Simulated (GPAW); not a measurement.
Co3Ir:

```
Ir Co
1.0
     3.58256    0.00000    0.00000
     0.00000    3.58256    0.00000
     0.00000    0.00000    3.58256
Ir Co
1 3
Direct
  0.00000 0.00000 0.00000
  0.50000 0.50000 0.00000
  0.50000 0.00000 0.50000
  0.00000 0.50000 0.50000
```

The cell comes from a database or a generator and needn't be the stable form of this composition.

Base run:

```yaml
Program: GPAW 26.7.0
Functional: PBEsol
Potentials_or_basis: PAW data sets generated in the run's folder for this functional
Cutoff: 600 eV
Basis: pw
k_mesh: 8 × 8 × 8
Occupations: fermi-dirac, width 0.05 eV
Spin: collinear spin, ferromagnetic start
Starting_moments: "[0.6, 2.0, 2.0, 2.0] μB"
Hubbard_terms: Co d U = 8 eV
```

Its results: pressure 44.2 GPa; net moment 7.48 μB per cell; site moments Ir +0.06; Co +2.50 μB.

Problem. The run is repeated on the same cell with these changes: hubbard terms from Co d U = 8 eV to Co d U = 3 eV. What comes out?

Solution. Pressure 13.6 GPa; net moment 6.91 μB per cell; site moments Ir +0.63; Co +2.15 μB.

Caveats: the U is typed as a test and isn't derived for this compound; the pressure on the cell as given is tens of GPa (some runs).

Not every run made on this cell is shown here.

Cost: of two timed runs behind this (PBEsol+U band structure; inputs of 4 atoms), the shorter needed 5.1 min of wall time and the longer 6.8 min, on one thread of Arm Neoverse V1. The hosts were shared, so the times are rough.
